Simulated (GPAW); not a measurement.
Here is a GPAW 26.7.0 calculation.

run.py

```python
from ase import Atoms
from ase.dft.bandgap import bandgap
from ase.io import write
from ase.units import GPa
from gpaw import GPAW, PW

atoms = Atoms(['Mo', 'Ti', 'B', 'B', 'B', 'B'],
              cell=[[3.0531438851, 0.0, 0.0],
                    [-1.5265719425, 2.6441001659, 0.0],
                    [0.0, 0.0, 6.450592]],
              scaled_positions=[[0.0, 0.0, 0.0],
                                [0.0, 0.0, 0.5],
                                [0.6666666667, 0.3333333333, 0.256198],
                                [0.6666666667, 0.3333333333, 0.743802],
                                [0.3333333333, 0.6666666667, 0.256198],
                                [0.3333333333, 0.6666666667, 0.743802]],
              pbc=True)

calc = GPAW(mode=PW(800),
            xc='MGGA_X_R2SCAN+MGGA_C_R2SCAN',
            kpts={'size': (7, 7, 3), 'gamma': True},
            occupations={'name': 'fermi-dirac', 'width': 0.05},
            nbands=37,
            convergence={'density': 1e-05, 'energy': 1e-05},
            maxiter=150,
            txt='gpaw.txt')
atoms.calc = calc
energy = atoms.get_potential_energy()
forces = atoms.get_forces()
stress = atoms.get_stress()
calc.write('gs.gpw')
write('result.traj', atoms)
print(f'Energy: {energy:.6f} eV')
print('Forces (eV/A):')
print(forces.round(4))
print('Stress (GPa):', (stress / GPa).round(3))
print('Fermi level:', round(calc.get_fermi_level(), 4), 'eV')
print(f'Gap: {bandgap(calc)[0]:.4f} eV, direct: {bandgap(calc, direct=True)[0]:.4f} eV')

path = atoms.cell.bandpath('GMKGALHA,LM,KH', npoints=100, eps=1e-4)
bs_calc = calc.fixed_density(kpts=path, symmetry='off', nbands=53,
                             convergence={'bands': 'CBM+6.0', 'eigenstates': 1e-6}, txt='bands.txt')
bs = bs_calc.band_structure()
bs.write('bs.json')
print(f'Gap on the path: {bandgap(bs_calc)[0]:.4f} eV')
```

Potentials or basis: GPAW PAW data sets (gpaw-data 1.2.1), pw.

The run is started by

```bash
$ OMP_NUM_THREADS=1 python run.py
```

(1) Estimate the band gap along the path.

(2) Predict the pressure.

(3) Predict the largest force.

Results:

(1) none (metal or under the smearing width).

(2) -2.6 GPa.

(3) 0.093 eV/Å.

Caveat: the PAW data sets were made with another functional, which shifts forces and pressure a little.

The r2SCAN band structure behind this (6 atoms in its input) took 6.3 min of wall time on one thread of Arm Neoverse V1. The host was shared, so the time is rough.
